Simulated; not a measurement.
# Ti6Co: a trial structure relaxed, part 2 of 4

Aim: relax a trial structure of Ti6Co and see where it ends.

DFT PBE, scalar-relativistic, plane waves, PAW. Earlier steps stand in the parts before.

### 3 Rough relaxation on the coarse mesh

The input, input.yaml:

```yaml
crystal:
  lattice:
    - [4.48961194, 0.0, 0.0]
    - [0.0, 4.48961194, 0.0]
    - [0.0, 0.0, 4.48961194]
  atoms:
    - { symbol: Ti, position: [0.80013388, 0.5, 0.5] }
    - { symbol: Ti, position: [0.19986612, 0.5, 0.5] }
    - { symbol: Ti, position: [0.5, 0.5, 0.80013388] }
    - { symbol: Ti, position: [0.5, 0.5, 0.19986612] }
    - { symbol: Ti, position: [0.5, 0.19986612, 0.5] }
    - { symbol: Ti, position: [0.5, 0.80013388, 0.5] }
    - { symbol: Co, position: [0.0, 0.0, 0.0], spin: 3.0 }
basis:
  ecutwfc: 420
kpoints:
  mp_grid: { grid: [4, 4, 4] }
hamiltonian:
  xc: pbe
scf:
  occupations: { method: gaussian, width: 0.1 }
  lower_state_search: "off"
output:
  forces: true
  stress: true
  eigenvalues: true
  populations: true
magnetization:
  spin_polarized: true
relax:
  adjacent_minimum: "off"
  f_tol: 0.04
  max_steps: 70
  cell: { stress_tol: 0.4 }
```

Started as:

```bash
$ dft run input.yaml --threads 1 --pin off --max-ram 2560MiB --backend cpu --events-out ev --progress --plain --runs-dir out
```

The program printed:

```text
Warning: RAYON_NUM_THREADS=1 ignored (pool sized by the plan → 1); use --threads N
Engine: dft, x86_64-unknown-linux-gnu
Pseudopotentials: kind: paw
Pseudopotential: Ti, paw, valence charge 12, recommended cutoff 420 eV (normal), Ti.paw
Pseudopotential: Co, paw, valence charge 17, recommended cutoff 420 eV (normal), Co.paw
Functional definition: PBE
  parameter kappa = 0.804
  parameter beta = 0.06672455060314922
  exchange = pbe_x(kappa = kappa, mu = beta*pi^2/3)
  correlation = pbe_c(beta = beta)
Crystal: 7 atoms, lattice volume = 90.495 Å³
Basis set: ecut = 420 eV, 1791 PW (Γ), exchange–correlation on 64×64×64 points (8 copies of the dense FFT grid, shifted against one another)
Bands: 56, of which v1, the nominal top of the filled ones, is band 45 counted from 1 (44 counted from 0)
Symmetry: 48 space group operations
Space group: Pm-3m (ITA 221), of the structure as read, at distance tolerance 4.5e-5 Å
Magnetic group: BNS 221.92 (UNI 1594), of the structure as read, at distance tolerance 4.5e-5 Å
k-points: 10 of 64
Non-local potential: Ti, projectors of the file, l = 0: 3, l = 1: 2, l = 2: 3, l = 3: 1
Non-local potential: Co, projectors of the file, l = 0: 3, l = 1: 2, l = 2: 3, l = 3: 1
PAW form: soft (Blöchl's): semilocal exchange-correlation on the pseudo side does not see the compensation charge
PAW one-centre angular grid: Ti, 590 points (default); XC on 64 Gauss nodes
PAW one-centre angular grid: Co, 590 points (default); XC on 64 Gauss nodes
Initial density: superposition of atomic densities (chi_scale 0.1, normalization cell)
Starting moments: Σ|m| = 3 μB on 1 of 7 sites
Initial wavefunctions: pseudopotential atomic-orbital guess
Functional: x = pbe(κ = 0.804, μ = 0.2195149727645171), c = pbe(β = 0.06672455060314922)
SCF iter   1: F=—  HF=-20138.744798 eV  |F-HF|=—  |Δ(HF+E_count)|=         —  Δρ=5.25e-1 (↑5.25e-1 ↓2.68e-1)  dr2=8.80e2  dr2_m=1.73e1  M=0.138 μB ∫|m|=0.139 μB  β_m=0.30  ethr=3.10e-3  ⟨swp⟩=5.2  Hψ=4459  notcnv=0
preconditioner: auto → Kerker (q_TF=auto, 2.721 Å⁻¹)  [metal: Δε(μ)=0.036 eV  Ē_g=5.573 eV  σ=0.100 eV  W_gap=0.20  n_scr=26 (ndim 8)  ℏωp=22.4 eV  f_vac=0.000  D(μ)=8.86/eV (n_scr^D=122)]
spin=Collinear: Kerker preconditioning applied to the charge; magnetization (m = ρ↑ − ρ↓) channel mixes plain (no charge-response kernel on spin).
SCF iter   2: F=—  HF=-20131.870482 eV  |F-HF|=—  |Δ(HF+E_count)|=    6.87e0  Δρ=4.49e-1 (↑1.82e-1 ↓4.49e-1)  dr2=2.14e2  dr2_m=1.63e1  M=0.124 μB ∫|m|=0.146 μB  β_m=0.30  ethr=3.10e-3  ⟨swp⟩=4.8  Hψ=3637  notcnv=0  defer=79
Mixer restart at iter 2: flushing history
spin-set hold released at iteration 2 (the charge has settled, or the pull on large starting moments outlasts its swing): the magnetisation degrees of freedom join the quasi-Newton model from the next iteration; the mixer history was flushed
SCF iter   3: F=—  HF=-20090.619285 eV  |F-HF|=—  |Δ(HF+E_count)|=    4.13e1  Δρ=2.25e-1 (↑6.98e-2 ↓2.25e-1)  dr2=1.19e2  dr2_m=6.09e0  M=3.641 μB ∫|m|=4.400 μB  β_m=0.26  ethr=3.10e-3  ⟨swp⟩=4.9  Hψ=3213  notcnv=0  defer=73
SCF iter   4: F=—  HF=-20090.627671 eV  |F-HF|=—  |Δ(HF+E_count)|=   8.39e-3  Δρ=2.69e-1 (↑7.01e-2 ↓2.69e-1)  dr2=7.78e1  dr2_m=9.07e0  M=0.333 μB ∫|m|=0.381 μB  β_m=0.42  ethr=3.10e-3  ⟨swp⟩=3.9  Hψ=2757  notcnv=0  defer=81
SCF iter   5: F=—  HF=-20085.263495 eV  |F-HF|=—  |Δ(HF+E_count)|=    5.36e0  Δρ=1.68e-1 (↑4.21e-2 ↓1.68e-1)  dr2=3.15e1  dr2_m=3.65e0  M=0.406 μB ∫|m|=0.683 μB  β_m=0.59  ethr=3.10e-3  ⟨swp⟩=2.9  Hψ=2391  notcnv=0  defer=73
SCF iter   6: F=—  HF=-20085.634292 eV  |F-HF|=—  |Δ(HF+E_count)|=   3.71e-1  Δρ=2.19e-1 (↑6.88e-2 ↓2.19e-1)  dr2=8.66e1  dr2_m=5.04e0  M=3.034 μB ∫|m|=3.485 μB  β_m=0.63  ethr=3.10e-3  ⟨swp⟩=3.5  Hψ=2517  notcnv=0  defer=70  recentre
SCF iter   7: F=—  HF=-20083.567869 eV  |F-HF|=—  |Δ(HF+E_count)|=    2.07e0  Δρ=1.11e-1 (↑1.37e-2 ↓1.11e-1)  dr2=1.52e1  dr2_m=2.49e0  M=2.449 μB ∫|m|=2.828 μB  β_m=0.49  ethr=3.10e-3  ⟨swp⟩=2.2  Hψ=1560  notcnv=0  defer=80
SCF iter   8: F=—  HF=-20083.637784 eV  |F-HF|=—  |Δ(HF+E_count)|=   6.99e-2  Δρ=1.16e-1 (↑1.56e-2 ↓1.16e-1)  dr2=1.72e1  dr2_m=2.36e0  M=2.535 μB ∫|m|=2.893 μB  β_m=0.74  ethr=3.10e-3  ⟨swp⟩=1.9  Hψ=1192  notcnv=0  defer=80
SCF iter   9: F=—  HF=-20083.358296 eV  |F-HF|=—  |Δ(HF+E_count)|=   2.79e-1  Δρ=6.25e-2 (↑6.93e-3 ↓6.25e-2)  dr2=4.56e0  dr2_m=7.10e-1  M=2.262 μB ∫|m|=2.575 μB  β_m=0.80  ethr=3.10e-3  ⟨swp⟩=1.8  Hψ=1087  notcnv=0  defer=81
SCF iter  10: F=—  HF=-20083.282704 eV  |F-HF|=—  |Δ(HF+E_count)|=   7.56e-2  Δρ=2.15e-2 (↑1.78e-3 ↓2.15e-2)  dr2=4.97e-1  dr2_m=8.81e-2  M=2.056 μB ∫|m|=2.339 μB  β_m=0.90  ethr=3.10e-3  ⟨swp⟩=1.9  Hψ=1367  notcnv=0  defer=70
SCF iter  11: F=—  HF=-20083.274381 eV  |F-HF|=—  |Δ(HF+E_count)|=   8.32e-3  Δρ=9.05e-3 (↑4.29e-4 ↓9.05e-3)  dr2=7.90e-2  dr2_m=1.64e-2  M=1.967 μB ∫|m|=2.245 μB  β_m=0.87  ethr=5.59e-4  ⟨swp⟩=1.2  Hψ=1065  notcnv=0  defer=71
SCF iter  12: F=—  HF=-20083.273454 eV  |F-HF|=—  |Δ(HF+E_count)|=   9.27e-4  Δρ=3.82e-3 (↑2.02e-4 ↓3.82e-3)  dr2=1.40e-2  dr2_m=2.84e-3  M=1.912 μB ∫|m|=2.201 μB  β_m=0.94  ethr=8.88e-5  ⟨swp⟩=1.4  Hψ=1177  notcnv=0  defer=69
SCF iter  13: F=—  HF=-20083.273660 eV  |F-HF|=—  |Δ(HF+E_count)|=   2.06e-4  Δρ=3.49e-3 (↑6.49e-4 ↓3.49e-3)  dr2=1.49e-2  dr2_m=2.01e-3  M=1.820 μB ∫|m|=2.133 μB  β_m=0.66  ethr=1.58e-5  ⟨swp⟩=1.9  Hψ=1161  notcnv=0  defer=69
SCF iter  14: F=—  HF=-20083.273398 eV  |F-HF|=—  |Δ(HF+E_count)|=   2.63e-4  Δρ=1.20e-3 (↑2.30e-4 ↓1.20e-3)  dr2=1.81e-3  dr2_m=2.42e-4  M=1.826 μB ∫|m|=2.147 μB  β_m=0.68  ethr=1.58e-5  ⟨swp⟩=1.2  Hψ=1101  notcnv=0  defer=69
SCF iter  15: F=—  HF=-20083.273371 eV  |F-HF|=—  |Δ(HF+E_count)|=   2.68e-5  Δρ=5.59e-4 (↑1.61e-4 ↓5.59e-4)  dr2=4.44e-4  dr2_m=3.94e-5  M=1.829 μB ∫|m|=2.152 μB  β_m=0.51  ethr=2.03e-6  ⟨swp⟩=1.1  Hψ=1051  notcnv=0  defer=69
SCF iter  16: F=—  HF=-20083.273364 eV  |F-HF|=—  |Δ(HF+E_count)|=   6.85e-6  Δρ=1.69e-4 (↑2.71e-5 ↓1.69e-4)  dr2=2.82e-5  dr2_m=5.27e-6  M=1.836 μB ∫|m|=2.159 μB  β_m=0.53  ethr=4.99e-7  ⟨swp⟩=1.4  Hψ=1064  notcnv=0  defer=69
SCF iter  17: F=—  HF=-20083.273185 eV  |F-HF|=—  |Δ(HF+E_count)|=   1.79e-4  Δρ=1.40e-4 (↑1.92e-5 ↓1.40e-4)  dr2=2.19e-5  dr2_m=3.40e-6  M=1.834 μB ∫|m|=2.159 μB  β_m=0.77  ethr=3.16e-8  ⟨swp⟩=1.8  Hψ=1141  notcnv=0  defer=69
SCF iter  18: F=—  HF=-20083.273185 eV  |F-HF|=—  |Δ(HF+E_count)|=   5.50e-8  Δρ=4.22e-5 (↑1.25e-5 ↓4.22e-5)  dr2=2.69e-6  dr2_m=1.95e-7  M=1.833 μB ∫|m|=2.158 μB  β_m=0.82  ethr=2.46e-8  ⟨swp⟩=1.1  Hψ=1052  notcnv=0  defer=69
iter 19 did not close the SCF: its close was put off for a magnetic moment that had not settled (scf_convergence_deferred on its scf_iter line)
SCF iter  19: F=-20083.273185 eV  HF=-20083.273185 eV  |F-HF|=4.68e-9  |Δ(HF+E_count)|=   2.10e-8  Δρ=5.85e-6 (↑4.40e-6 ↓5.85e-6)  dr2=1.50e-8  dr2_m=1.97e-8  M=1.831 μB ∫|m|=2.157 μB  β_m=0.91  ethr=1.12e-10  ⟨swp⟩=11.8  Hψ=5070  notcnv=0
iter 20 did not close the SCF: its close was put off until two iterations running show no level that it waits for move by more than its bar (scf_convergence_deferred on its scf_iter line)
SCF iter  20: F=-20083.273185 eV  HF=-20083.273185 eV  |F-HF|=7.06e-8  |Δ(HF+E_count)|=   9.91e-9  Δρ=8.74e-6 (↑1.86e-6 ↓8.74e-6)  dr2=8.17e-8  dr2_m=1.61e-8  M=1.831 μB ∫|m|=2.157 μB  β_m=0.96  ethr=1.68e-11  ⟨swp⟩=1.4  Hψ=3159  notcnv=0
SCF iter  21: F=-20083.273185 eV  HF=-20083.273185 eV  |F-HF|=3.08e-9  |Δ(HF+E_count)|=   1.04e-9  Δρ=1.88e-6 (↑3.45e-7 ↓1.88e-6)  dr2=3.99e-9  dr2_m=7.07e-10  M=1.831 μB ∫|m|=2.157 μB  ethr=1.68e-11  ⟨swp⟩=1.8  Hψ=2567  notcnv=0
SCF 1 converged in 21 iterations: F = -20083.273185 eV  dr2 = 3.99e-9
relax step   1: F+E_penalty+E_count = -20083.27318463 eV  Δ(F+E_penalty+E_count) = +0.000e0 eV  max|allowed force component| = 1.359e1 eV/Å  Δτ_max = 0.0000 Å  P = +128.499 GPa  Ω = 90.495 Å³  (21 SCF iters, dr2 threshold 1.00e-7 eV, accepted)
[... from here on, the SCF cycles and remarks between the steps are left out ...]
relax step   2: F+E_penalty+E_count = -20093.86883934 eV  Δ(F+E_penalty+E_count) = -1.060e1 eV  max|allowed force component| = 6.228e0 eV/Å  Δτ_max = 0.0384 Å  P = +72.269 GPa  Ω = 104.381 Å³  energy of the carried Pulay correction = -2.627e-2 eV  (25 SCF iters, dr2 threshold 7.00e-7 eV, accepted)
relax step   3: F+E_penalty+E_count = -20099.98121740 eV  Δ(F+E_penalty+E_count) = -6.112e0 eV  max|allowed force component| = 2.642e0 eV/Å  Δτ_max = 0.0318 Å  P = +41.009 GPa  Ω = 119.695 Å³  energy of the carried Pulay correction = -5.126e-2 eV  (27 SCF iters, dr2 threshold 7.00e-7 eV, accepted)
relax step   4: F+E_penalty+E_count = -20103.29636303 eV  Δ(F+E_penalty+E_count) = -3.315e0 eV  max|allowed force component| = 1.101e0 eV/Å  Δτ_max = 0.0239 Å  P = +18.627 GPa  Ω = 136.392 Å³  energy of the carried Pulay correction = -7.474e-2 eV  (23 SCF iters, dr2 threshold 7.00e-7 eV, accepted)
relax step   5: F+E_penalty+E_count = -20104.30907940 eV  Δ(F+E_penalty+E_count) = -1.013e0 eV  max|allowed force component| = 4.455e-1 eV/Å  Δτ_max = 0.0207 Å  P = -1.437 GPa  Ω = 154.038 Å³  energy of the carried Pulay correction = -9.618e-2 eV  (17 SCF iters, dr2 threshold 7.00e-7 eV, accepted)
relax step   6: F+E_penalty+E_count = -20104.32115365 eV  Δ(F+E_penalty+E_count) = -1.207e-2 eV  max|allowed force component| = 2.856e-1 eV/Å  Δτ_max = 0.0023 Å  P = -0.261 GPa  Ω = 153.102 Å³  energy of the carried Pulay correction = -9.512e-2 eV  (9 SCF iters, dr2 threshold 7.00e-7 eV, accepted)
relax step   7: F+E_penalty+E_count = -20104.32628628 eV  Δ(F+E_penalty+E_count) = -5.133e-3 eV  max|allowed force component| = 4.567e-2 eV/Å  Δτ_max = 0.0041 Å  P = +0.192 GPa  Ω = 152.892 Å³  energy of the carried Pulay correction = -9.488e-2 eV  (8 SCF iters, dr2 threshold 7.00e-7 eV, accepted)
relax step   8: F+E_penalty+E_count = -20104.32633242 eV  Δ(F+E_penalty+E_count) = -4.614e-5 eV  max|allowed force component| = 5.229e-4 eV/Å  Δτ_max = 0.0009 Å  P = +0.006 GPa  Ω = 153.099 Å³  energy of the carried Pulay correction = -9.511e-2 eV  (10 SCF iters, dr2 threshold 1.30e-7 eV, accepted)
relax step   9: F+E_penalty+E_count = -20105.73336354 eV  Δ(F+E_penalty+E_count) = -1.407e0 eV  max|allowed force component| = 1.704e-1 eV/Å  Δτ_max = 0.0000 Å  P = +13.188 GPa  Ω = 153.099 Å³  stress off target by 1.32e1 GPa  SCF on the basis re-selected at this cell (its energy is not comparable with the rows above)  (16 SCF iters)
relax step  10: F+E_penalty+E_count = -20106.56280531 eV  Δ(F+E_penalty+E_count) = -8.294e-1 eV  max|allowed force component| = 1.251e-1 eV/Å  Δτ_max = 0.0076 Å  P = +6.737 GPa  Ω = 166.990 Å³  energy of the carried Pulay correction = -6.952e-3 eV  (16 SCF iters, dr2 threshold 7.00e-7 eV, accepted)
relax step  11: F+E_penalty+E_count = -20106.97073197 eV  Δ(F+E_penalty+E_count) = -4.079e-1 eV  max|allowed force component| = 2.072e-1 eV/Å  Δτ_max = 0.0076 Å  P = +1.512 GPa  Ω = 184.292 Å³  energy of the carried Pulay correction = -1.824e-2 eV  (18 SCF iters, dr2 threshold 7.00e-7 eV, accepted)
relax step  12: F+E_penalty+E_count = -20106.99830430 eV  Δ(F+E_penalty+E_count) = -2.757e-2 eV  max|allowed force component| = 1.518e-1 eV/Å  Δτ_max = 0.0021 Å  P = +0.183 GPa  Ω = 189.625 Å³  energy of the carried Pulay correction = -2.137e-2 eV  (14 SCF iters, dr2 threshold 7.00e-7 eV, accepted)
relax step  13: F+E_penalty+E_count = -20107.00437378 eV  Δ(F+E_penalty+E_count) = -6.069e-3 eV  max|allowed force component| = 4.712e-2 eV/Å  Δτ_max = 0.0085 Å  P = -0.041 GPa  Ω = 190.696 Å³  energy of the carried Pulay correction = -2.198e-2 eV  (14 SCF iters, dr2 threshold 7.00e-7 eV, accepted)
relax step  14: F+E_penalty+E_count = -20107.00527015 eV  Δ(F+E_penalty+E_count) = -8.964e-4 eV  max|allowed force component| = 7.980e-4 eV/Å  Δτ_max = 0.0042 Å  P = +0.052 GPa  Ω = 190.441 Å³  energy of the carried Pulay correction = -2.183e-2 eV  (11 SCF iters, dr2 threshold 1.39e-7 eV, accepted)
relax step  15: F+E_penalty+E_count = -20107.03907103 eV  Δ(F+E_penalty+E_count) = -3.380e-2 eV  max|allowed force component| = 2.190e-3 eV/Å  Δτ_max = 0.0000 Å  P = +0.431 GPa  Ω = 190.441 Å³  stress off target by 4.31e-1 GPa  SCF on the basis re-selected at this cell (its energy is not comparable with the rows above)  (12 SCF iters)
relax step  16: F+E_penalty+E_count = -20107.04173953 eV  Δ(F+E_penalty+E_count) = -2.668e-3 eV  max|allowed force component| = 1.648e-3 eV/Å  Δτ_max = 0.0021 Å  P = +0.064 GPa  Ω = 192.468 Å³  energy of the carried Pulay correction = -4.331e-4 eV  (14 SCF iters, dr2 threshold 4.65e-7 eV, accepted)
relax step  17: F+E_penalty+E_count = -20107.04210432 eV  Δ(F+E_penalty+E_count) = -3.648e-4 eV  max|allowed force component| = 1.626e-3 eV/Å  Δτ_max = 0.0000 Å  P = +0.058 GPa  Ω = 192.468 Å³  stress off target by 5.75e-2 GPa  SCF on the basis re-selected at this cell (its energy is not comparable with the rows above)  (7 SCF iters)
basis re-selected at this cell: Δ(F+E_penalty+E_count) = -3.648e-4 eV, ΔP = -0.006 GPa vs the last step (what re-selecting the basis moved, of the pressure what is left beyond the Pulay correction that the steps carried, after the strain that the cell walked since its last selection, with what the two solves' SCF thresholds leave and, on support functions, any second-order correction that the steps lacked; it is no measure of the basis error at this ecutwfc). This SCF's stress stands 5.75e-2 GPa from its target on what of the cell is left free (relax.cell.stress_tol is 4.00e-1 GPa) and its largest allowed force component is 1.63e-3 eV/Å (relax.f_tol is 4.00e-2 eV/Å): within both
SCF converged after 7 iterations
Magnetization: 0.6810 μB (44.8405 up, 44.1595 down)
Absolute magnetization: 4.0179 μB (∫|ρ↑−ρ↓|, with the PAW one-centre terms)
Spin contamination: 1.4936 ħ² per cell (⟨S²⟩ above its minimum at these occupations)
Per-site moments (μB) at R_I (Å): [(-0.11818894366793929, 0.824341325561313), (-0.11818894366793925, 0.824341325561313), (-0.11818894366793926, 0.824341325561313), (-0.11818894366793939, 0.824341325561313), (-0.11818894366793938, 0.824341325561313), (-0.11818894366793925, 0.824341325561313), (2.3316819536668376, 1.7337803719062737)]
Free energy (F): -20107.042104 eV
Harris-Foulkes:  -20107.042104 eV  (|F-HF|=1.35e-9)
Internal energy: -20106.972507 eV  (E = F + TS)
E sigma→0 (E₀):  -20107.007306 eV
Entropy (-TS):   -0.069597 eV (-9.942 meV/atom)
Fermi energy:    6.664679 eV
--- Per-component energies (eV) ---
  E_band       = -1842.575827
  E_kinetic    = 2099.764069
  E_local      = -12739.727572  (includes V_loc(G=0)·N_el)
  E_nonlocal   = 546.138005
  E_hartree    = 5363.915913
  E_xc         = -731.174669
  E_vxc        = -919.817548  (∫ρ·V_xc dr)
  E_paw        = -7827.291694  (= ΣΔE_a)
  E_vpaw       = -1556.768694  (= ΣTr[D̂ρ^β])
  E_aug_tail   = 0.000813  (compensation charges beyond the density's cutoff)
  E_ewald      = -6818.597372
  E_smearing   = -0.069597  (= −TS)
  E_closure    = -0.000000  (closes the sum)
  Σ components = -20107.042104   (vs F -20107.042104, Δ=0.00e0)
--- Forces (eV/Å), atoms counted from 1 ---
  atom   1  Ti     0.00162632     0.00000000    -0.00000000
  atom   2  Ti    -0.00162632    -0.00000000     0.00000000
  atom   3  Ti     0.00000000     0.00000000     0.00162632
  atom   4  Ti    -0.00000000    -0.00000000    -0.00162632
  atom   5  Ti    -0.00000000    -0.00162632    -0.00000000
  atom   6  Ti     0.00000000     0.00162632     0.00000000
  atom   7  Co    -0.00000000    -0.00000000     0.00000000
  max |Σ_I F_I| component: 3.61e-18 eV/Å
--- Stress (GPa, compression-positive) ---
        0.057530       0.000000      -0.000000
        0.000000       0.057530       0.000000
       -0.000000       0.000000       0.057530
  P = ⅓ Tr σ = 0.0575 GPa (0.575 kbar)
--- Band table (eV; the first three rows and the last of 20) ---
  k-point 0 ↑: bands = ["-89.4473", "-52.7620", "-52.7620", "-52.7620", "-50.0840", "-49.9387", "-49.9387", "-49.1625", "-49.1625", "-49.1625", "-27.8469", "-27.2476", "-27.2476", "-26.2261", "-26.2261", "-26.2261", "-26.1086", "-26.1086", "-26.1086", "-25.8676", "-25.8676", "-25.8676", "-25.4445", "-25.4445", "-25.4445", "-24.4167", "-24.4167", "-24.4167", "2.4548", "3.5531", "3.7953", "3.7953", "4.7119", "4.7119", "4.7119", "5.1432", "5.1432", "5.1432", "5.8738", "5.8738", "6.4133", "6.4133", "6.4133", "6.6028", "6.6028", "6.6028", "6.9835", "7.0844", "7.0844", "7.0844", "7.6267", "7.7023", "7.7023", "8.4961", "8.4961", "8.4961"]
[... 3 lines left out ...]
--- Relaxed structure (14 steps of the walk, 14 accepted, 3 SCFs on fresh bases) ---
  F+E_penalty+E_count = -20107.04210432 eV   max|allowed force component| = 1.626e-3 eV/Å   (the final SCF, on the basis selected at the relaxed cell)
  cell:  # Å, volume = 192.4676 Å³
    - [5.773677997843143, 2.4034000764332376e-33, -1.645065160830764e-33]
    - [1.889818757929976e-33, 5.773677997843143, 2.5679065925163148e-34]
    - [1.2759285881565441e-33, 5.135813185032629e-34, 5.773677997843143]
  atoms:
    - { symbol: Ti, position: [0.826938459831973, 0.5, 0.5] }
    - { symbol: Ti, position: [0.17306154016802722, 0.5, 0.5] }
    - { symbol: Ti, position: [0.5, 0.5, 0.826938459831973] }
    - { symbol: Ti, position: [0.5, 0.5, 0.17306154016802722] }
    - { symbol: Ti, position: [0.5, 0.17306154016802722, 0.5] }
    - { symbol: Ti, position: [0.5, 0.826938459831973, 0.5] }
    - { symbol: Co, position: [5.381805859141284e-19, 1.2419551982633735e-18, 1.0211631630165522e-18] }
--- Löwdin populations: 7 sites ---
  site symbol       q [e]    m [muB]
     0     Ti     11.9268    -0.2577
     1     Ti     11.9268    -0.2577
     2     Ti     11.9268    -0.2577
     3     Ti     11.9268    -0.2577
     4     Ti     11.9268    -0.2577
     5     Ti     11.9268    -0.2577
     6     Co     16.6164     2.3573
  spilling = 0.009246 (of n_electrons = 89.000000)
```

Run time: 3.2 min. Hardware: 1 thread of Intel Xeon 6975P-C (Granite Rapids), shared host; peak memory 0.62 GiB.

Relaxation path:

| step | E - E(step 1) (eV/cell) | largest force component (eV/Å) | pressure (GPa) | volume (Å³) |
| --- | --- | --- | --- | --- |
| 1 | 0.0000 | 13.5922 | 128.50 | 90.50 |
| 2 | -10.5957 | 6.2276 | 72.27 | 104.38 |
| 3 | -16.7080 | 2.6415 | 41.01 | 119.70 |
| 4 | -20.0232 | 1.1012 | 18.63 | 136.39 |
| 5 | -21.0359 | 0.4455 | -1.44 | 154.04 |
| 6 | -21.0480 | 0.2856 | -0.26 | 153.10 |
| 7 | -21.0531 | 0.0457 | 0.19 | 152.89 |
| 8 | -21.0531 | 0.0005 | 0.01 | 153.10 |
| 9 | -22.4602 | 0.1704 | 13.19 | 153.10 |
| 10 | -23.2896 | 0.1251 | 6.74 | 166.99 |
| 11 | -23.6975 | 0.2072 | 1.51 | 184.29 |
| 12 | -23.7251 | 0.1518 | 0.18 | 189.63 |
| 13 | -23.7312 | 0.0471 | -0.04 | 190.70 |
| 14 | -23.7321 | 0.0008 | 0.05 | 190.44 |
| 15 | -23.7659 | 0.0022 | 0.43 | 190.44 |
| 16 | -23.7686 | 0.0016 | 0.06 | 192.47 |
| 17 | -23.7689 | 0.0016 | 0.06 | 192.47 |

Step 1 is the start. Steps 9, 15, 17 each repeat the geometry before them on a plane-wave basis chosen anew, so the energy can jump there without any move.

|  | before | after | change |
| --- | --- | --- | --- |
| a (Å) | 4.490 | 5.774 | +28.6 % |
| b (Å) | 4.490 | 5.774 | +28.6 % |
| c (Å) | 4.490 | 5.774 | +28.6 % |
| volume (Å³/atom) | 12.93 | 27.50 | +112.7 % |
| shortest distance (Å) | 1.795 | 1.998 | +11.4 % |
| space group (0.01 Å) | Pm-3m | Pm-3m | same |

Forces and stress were held to the start's 48 operations: a distortion of lower symmetry was not tested.

Per atom:

```tsv
atom	moment in the atom's sphere (μB)	Löwdin electrons
Ti1	-0.12	11.93
Ti2	-0.12	11.93
Ti3	-0.12	11.93
Ti4	-0.12	11.93
Ti5	-0.12	11.93
Ti6	-0.12	11.93
Co7	2.33	16.62
```

The Löwdin counts miss 0.82 of the 89 electrons, which the atomic orbitals do not span, so they are no charges.

(Part 2 of 4 ends here.)
